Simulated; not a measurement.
# HfB2W3: a trial structure relaxed

Aim: relax a trial structure of HfB2W3 and see where it ends.

Computed with an electronic-structure code (DFT PBE, scalar-relativistic, plane waves, PAW, unless a step's input says otherwise).

2 further runs of the same task are left out: 1 that didn't finish, 1 set aside as unsound or not needed.

## (1) The starting structure

Symmetry: P-4m2, No. 115, tetragonal system. The conventional cell has a = 4.113 Å, b = 4.113 Å, c = 5.858 Å, α = 90.00°, β = 90.00°, γ = 90.00°. Around Hf (site symmetry -4m2) lie 4 B at 2.47 Å. B (site symmetry 2mm) has 2 Hf at 2.47 Å and 6 W at 2.47 to 2.59 Å as nearest neighbours. W (site symmetry -4m2) is surrounded by 4 B at 2.59 Å and 6 W at 2.91 to 2.93 Å. W (site symmetry -4m2) is surrounded by 4 B at 2.59 Å and 4 W at 2.91 Å and 2 Hf at 2.93 Å. W (site symmetry -4m2) is surrounded by 4 B at 2.47 Å.

As a file:

```cif
data_structure
_symmetry_space_group_name_H-M 'P-4m2'
_symmetry_Int_Tables_number 115
_cell_length_a 4.1135
_cell_length_b 4.1135
_cell_length_c 5.8579
_cell_angle_alpha 90.000
_cell_angle_beta 90.000
_cell_angle_gamma 90.000
_cell_volume 99.12
loop_
_atom_site_label
_atom_site_type_symbol
_atom_site_symmetry_multiplicity
_atom_site_Wyckoff_symbol
_atom_site_fract_x
_atom_site_fract_y
_atom_site_fract_z
_atom_site_occupancy
Hf1 Hf 1 d 0.00000 0.00000 0.50000 1
B1 B 2 g 0.00000 0.50000 0.26791 1
W1 W 1 b 0.50000 0.50000 0.00000 1
W2 W 1 a 0.00000 0.00000 0.00000 1
W3 W 1 c 0.50000 0.50000 0.50000 1
```

Recipe of the guess: species swapped into a database cell of Li3MnAs2 (P-4m2, No. 115), with W on the Li sites, Hf on the Mn sites and B on the As sites. Its size is a rough estimate.

## (2) A first look at the guess

The input, input.yaml:

```yaml
crystal:
  lattice:
    - [4.1134506, 0.0, 0.0]
    - [0.0, 4.1134506, 0.0]
    - [0.0, 0.0, 5.85785983]
  atoms:
    - { symbol: Hf, position: [0.0, 0.0, 0.5] }
    - { symbol: B, position: [0.0, 0.5, 0.26791] }
    - { symbol: B, position: [0.5, 0.0, 0.73209] }
    - { symbol: W, position: [0.5, 0.5, 0.0] }
    - { symbol: W, position: [0.0, 0.0, 0.0] }
    - { symbol: W, position: [0.5, 0.5, 0.5] }
basis:
  ecutwfc: 420
kpoints:
  mp_grid: { grid: [4, 4, 4] }
hamiltonian:
  xc: pbe
scf:
  occupations: { method: gaussian, width: 0.1 }
  lower_state_search: "off"
output:
  forces: true
  stress: true
  eigenvalues: true
```

On the command line:

```console
$ dft run input.yaml --threads 1 --pin off --max-ram 2560MiB --backend cpu --events-out ev --progress --plain --runs-dir out
```

Standard output, shortened:

```text
[...]
SCF converged after 7 iterations
Free energy (F): -47184.673373 eV
[...]
E sigma→0 (E₀):  -47184.662743 eV
Entropy (-TS):   -0.021260 eV (-3.543 meV/atom)
Fermi energy:    16.363807 eV
[...]
--- Forces (eV/Å), atoms counted from 1 ---
  atom   1  Hf    -0.00000000     0.00000000     0.00000000
  atom   2  B     -0.00000000     0.00000000    -1.43794147
  atom   3  B      0.00000000     0.00000000     1.43794147
  atom   4  W     -0.00000000     0.00000000     0.00000000
  atom   5  W      0.00000000     0.00000000     0.00000000
  atom   6  W     -0.00000000     0.00000000     0.00000000
[...]
--- Stress (GPa, compression-positive) ---
      -22.600639       0.000000       0.000000
        0.000000     -22.600639       0.000000
        0.000000       0.000000     -25.208915
  P = ⅓ Tr σ = -23.4701 GPa (-234.701 kbar)
--- Band table (eV; the first three rows and the last of 18) ---
[...]
```

Wall time 7.1 s (1 thread of Intel Xeon at 2.70GHz, shared host); peak memory 0.39 GiB.

The probe gives pressure -23.5 GPa, largest force 1.44 eV/Å, gap on this mesh none (metal). A guess like this is first relaxed loosely on the coarse mesh.

[end of part 1 of 3]
